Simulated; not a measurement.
# SiNi: magnetic states, part 2 of 2

Aim: for SiNi, compare magnetic states; the runs are relaxing cell and atoms and single point.

DFT r2SCAN, scalar-relativistic, plane waves, PAW. The steps go on from the part before.

### Step 5. Single point: moments ++−−

input.yaml

```yaml
crystal:
  lattice:
    - [5.1731, 0.0, 0.0]
    - [0.0, 3.3381, 0.0]
    - [0.0, 0.0, 5.6049]
  atoms:
    - { symbol: Si, position: [0.32128, 0.75, 0.0825] }
    - { symbol: Si, position: [0.17872, 0.25, 0.5825] }
    - { symbol: Si, position: [0.82128, 0.75, 0.4175] }
    - { symbol: Si, position: [0.67872, 0.25, 0.9175] }
    - { symbol: Ni, position: [0.00779, 0.25, 0.18752], spin: 1.5 }
    - { symbol: Ni, position: [0.49221, 0.75, 0.68752], spin: 1.5 }
    - { symbol: Ni, position: [0.50779, 0.25, 0.31248], spin: -1.5 }
    - { symbol: Ni, position: [0.99221, 0.75, 0.81248], spin: -1.5 }
magnetization:
  spin_polarized: true
scf:
  occupations: { method: gaussian, width: 0.05 }
output:
  populations: true
hamiltonian:
  xc: r2scan
kpoints:
  mp_grid: { grid: [6, 9, 6] }
```

Command:

```
$ dft run input.yaml --threads 4 --pin off --max-ram 12288MiB --backend cpu --events-out ev --progress --plain --runs-dir out
```

Standard output, cut to the lines that bear on the results:

```text
Warning: RAYON_NUM_THREADS=4 ignored (pool sized by the plan → 4); use --threads N
[...]
Pseudopotentials: kind: paw
Pseudopotential: Si, paw, valence charge 4, recommended cutoff 500 eV (meta_gga), Si.paw
Pseudopotential: Ni, paw, valence charge 18, recommended cutoff 500 eV (meta_gga), Ni.paw
Functional definition: r2SCAN
[...]
Crystal: 8 atoms, lattice volume = 96.787 Å³
Basis set: ecut = 500 eV, 2451 PW (Γ), exchange–correlation on 160×100×180 points (64 copies of the dense FFT grid, shifted against one another)
Bands: 57, of which v1, the nominal top of the filled ones, is band 44 counted from 1 (43 counted from 0)
Symmetry: 4 space group operations
Space group: Pmn21 (ITA 31), of the structure as read, at distance tolerance 4.6e-5 Å
Magnetic group: BNS 62.445 (UNI 543), of the structure as read, at distance tolerance 4.6e-5 Å
k-points: 80 of 324 (time reversal used)
[...]
Starting moments: Σ|m| = 6 μB on 4 of 8 sites
Starting magnetic order: antiferromagnet; an inversion exchanges its spin sublattices: spin-degenerate at every k-point
[...]
WARN: the starting moments were not kept: the SCF closed with an absolute magnetisation of 3.0e-5 μB, where they sum to 6 μB in size (4 sites). That is at most 0.1 of that sum. Measured as dr2_m measures the in/out step, that magnetisation stands 5.0e-11 eV from none, at or under the [...]
SCF converged after 18 iterations
Magnetization: 0.0000 μB (44.0000 up, 44.0000 down)
Absolute magnetization: 0.0000 μB (∫|ρ↑−ρ↓|, with the PAW one-centre terms)
Spin contamination: 0.0000 ħ² per cell (⟨S²⟩ above its minimum at these occupations)
[...]
Free energy (F): -25941.210604 eV
[...]
E sigma→0 (E₀):  -25941.209496 eV
Entropy (-TS):   -0.002216 eV (-0.277 meV/atom)
Fermi energy:    14.631919 eV
[...]
--- Band table (eV; the first three rows and the last of 160) ---
[...]
--- Löwdin populations: 8 sites ---
  site symbol       q [e]    m [muB]
     0     Si      4.2510    -0.0000
     1     Si      4.2510    -0.0000
     2     Si      4.2510     0.0000
     3     Si      4.2510     0.0000
     4     Ni     17.4976     0.0000
     5     Ni     17.4976     0.0000
     6     Ni     17.4976    -0.0000
     7     Ni     17.4976    -0.0000
  spilling = 0.011425 (of n_electrons = 88.000000)
```

Run time: 2.9 min. Hardware: 4 threads of AMD EPYC 7R13 (Zen 3), shared host; peak memory 1.5 GiB.

Site by site:

```csv
atom,Löwdin electrons
Si1,4.25
Si2,4.25
Si3,4.25
Si4,4.25
Ni5,17.50
Ni6,17.50
Ni7,17.50
Ni8,17.50
```

The Löwdin counts miss 1.01 of the 88 electrons, which the atomic orbitals do not span, so they are no charges.

### Step 6. Single point: moments +−+−

Edit input.yaml of step 5 so:

```diff
@@ -11,4 +11,4 @@
     - { symbol: Ni, position: [0.00779, 0.25, 0.18752], spin: 1.5 }
-    - { symbol: Ni, position: [0.49221, 0.75, 0.68752], spin: 1.5 }
-    - { symbol: Ni, position: [0.50779, 0.25, 0.31248], spin: -1.5 }
+    - { symbol: Ni, position: [0.49221, 0.75, 0.68752], spin: -1.5 }
+    - { symbol: Ni, position: [0.50779, 0.25, 0.31248], spin: 1.5 }
     - { symbol: Ni, position: [0.99221, 0.75, 0.81248], spin: -1.5 }
```

Command:

```
$ dft run input.yaml --threads 4 --pin off --max-ram 12288MiB --backend cpu --events-out ev --progress --plain --runs-dir out
```

Standard output, cut to the lines that bear on the results:

```text
[...]
WARN: the starting moments were not kept: the SCF closed with an absolute magnetisation of 2.9e-5 μB, where they sum to 6 μB in size (4 sites). That is at most 0.1 of that sum. Measured as dr2_m measures the in/out step, that magnetisation stands 4.4e-11 eV from none, at or under the [...]
SCF converged after 18 iterations
Magnetization: 0.0000 μB (44.0000 up, 44.0000 down)
Absolute magnetization: 0.0000 μB (∫|ρ↑−ρ↓|, with the PAW one-centre terms)
Spin contamination: 0.0000 ħ² per cell (⟨S²⟩ above its minimum at these occupations)
[...]
Free energy (F): -25941.210604 eV
[...]
E sigma→0 (E₀):  -25941.209496 eV
Entropy (-TS):   -0.002216 eV (-0.277 meV/atom)
Fermi energy:    14.631918 eV
[...]
--- Band table (eV; the first three rows and the last of 160) ---
[...]
--- Löwdin populations: 8 sites ---
  site symbol       q [e]    m [muB]
     0     Si      4.2510    -0.0000
     1     Si      4.2510     0.0000
     2     Si      4.2510    -0.0000
     3     Si      4.2510     0.0000
     4     Ni     17.4976     0.0000
     5     Ni     17.4976    -0.0000
     6     Ni     17.4976     0.0000
     7     Ni     17.4976    -0.0000
  spilling = 0.011425 (of n_electrons = 88.000000)
```

Run time: 2.9 min. Hardware: 4 threads of AMD EPYC 7R13 (Zen 3), shared host; peak memory 1.5 GiB.

By site:

```csv
atom,Löwdin electrons
Si1,4.25
Si2,4.25
Si3,4.25
Si4,4.25
Ni5,17.50
Ni6,17.50
Ni7,17.50
Ni8,17.50
```

The Löwdin counts miss 1.01 of the 88 electrons, which the atomic orbitals do not span, so they are no charges.

### Step 7. Single point: moments +−−+

Edit input.yaml of step 6 so:

```diff
@@ -12,4 +12,4 @@
     - { symbol: Ni, position: [0.49221, 0.75, 0.68752], spin: -1.5 }
-    - { symbol: Ni, position: [0.50779, 0.25, 0.31248], spin: 1.5 }
-    - { symbol: Ni, position: [0.99221, 0.75, 0.81248], spin: -1.5 }
+    - { symbol: Ni, position: [0.50779, 0.25, 0.31248], spin: -1.5 }
+    - { symbol: Ni, position: [0.99221, 0.75, 0.81248], spin: 1.5 }
 magnetization:
```

Command:

```
$ dft run input.yaml --threads 4 --pin off --max-ram 12288MiB --backend cpu --events-out ev --progress --plain --runs-dir out
```

Standard output, cut to the lines that bear on the results:

```text
Warning: RAYON_NUM_THREADS=4 ignored (pool sized by the plan → 4); use --threads N
[...]
Pseudopotentials: kind: paw
Pseudopotential: Si, paw, valence charge 4, recommended cutoff 500 eV (meta_gga), Si.paw
Pseudopotential: Ni, paw, valence charge 18, recommended cutoff 500 eV (meta_gga), Ni.paw
Functional definition: r2SCAN
[...]
Crystal: 8 atoms, lattice volume = 96.787 Å³
Basis set: ecut = 500 eV, 2451 PW (Γ), exchange–correlation on 160×100×180 points (64 copies of the dense FFT grid, shifted against one another)
Bands: 57, of which v1, the nominal top of the filled ones, is band 44 counted from 1 (43 counted from 0)
Symmetry: 4 space group operations
Space group: P21/m (ITA 11), of the structure as read, at distance tolerance 4.6e-5 Å
Magnetic group: BNS 62.448 (UNI 546), of the structure as read, at distance tolerance 4.6e-5 Å
k-points: 100 of 324
[...]
Starting moments: Σ|m| = 6 μB on 4 of 8 sites
[...]
WARN: the starting moments were not kept: the SCF closed with an absolute magnetisation of 3.0e-5 μB, where they sum to 6 μB in size (4 sites). That is at most 0.1 of that sum. Measured as dr2_m measures the in/out step, that magnetisation stands 1.4e-10 eV from none, at or under the [...]
SCF converged after 18 iterations
Magnetization: -0.0000 μB (44.0000 up, 44.0000 down)
Absolute magnetization: 0.0000 μB (∫|ρ↑−ρ↓|, with the PAW one-centre terms)
Spin contamination: 0.0000 ħ² per cell (⟨S²⟩ above its minimum at these occupations)
[...]
Free energy (F): -25941.210604 eV
[...]
E sigma→0 (E₀):  -25941.209496 eV
Entropy (-TS):   -0.002216 eV (-0.277 meV/atom)
Fermi energy:    14.631916 eV
[...]
--- Band table (eV; the first three rows and the last of 200) ---
[...]
--- Löwdin populations: 8 sites ---
  site symbol       q [e]    m [muB]
     0     Si      4.2510     0.0000
     1     Si      4.2510    -0.0000
     2     Si      4.2510    -0.0000
     3     Si      4.2510     0.0000
     4     Ni     17.4976    -0.0000
     5     Ni     17.4976     0.0000
     6     Ni     17.4976     0.0000
     7     Ni     17.4976    -0.0000
  spilling = 0.011425 (of n_electrons = 88.000000)
```

It took 1.9 min on 4 threads of AMD EPYC 7R13 (Zen 3), shared host; peak memory 1.8 GiB.

Site by site:

```csv
atom,Löwdin electrons
Si1,4.25
Si2,4.25
Si3,4.25
Si4,4.25
Ni5,17.50
Ni6,17.50
Ni7,17.50
Ni8,17.50
```

The Löwdin counts miss 1.01 of the 88 electrons, which the atomic orbitals do not span, so they are no charges.

### Step 8. The runs side by side

This closing draws on all 2 parts.

```
step  volume (Å³/atom)  pressure (GPa)  energy above the lowest (meV/atom)  gap on the mesh (eV)     time
   2             11.90             0.0                                 0.0                   n/a     55 s
   3             12.10             n/a                                 2.3                   n/a    8.4 s
   4             12.10             n/a                                 2.3                  0.00     44 s
   5             12.10             n/a                                 2.3                  0.00  2.9 min
   6             12.10             n/a                                 2.3                  0.00  2.9 min
   7             12.10             n/a                                 2.3                  0.00  1.9 min
```

| quantity | value |
| --- | --- |
| relaxed cell, step 2 | a = 5.142 Å, b = 3.323 Å, c = 5.570 Å, α = 90.00°, β = 90.00°, γ = 90.00° |

All runs end in the same magnetic state. The starting moments died out in steps 4, 5, 6, 7.
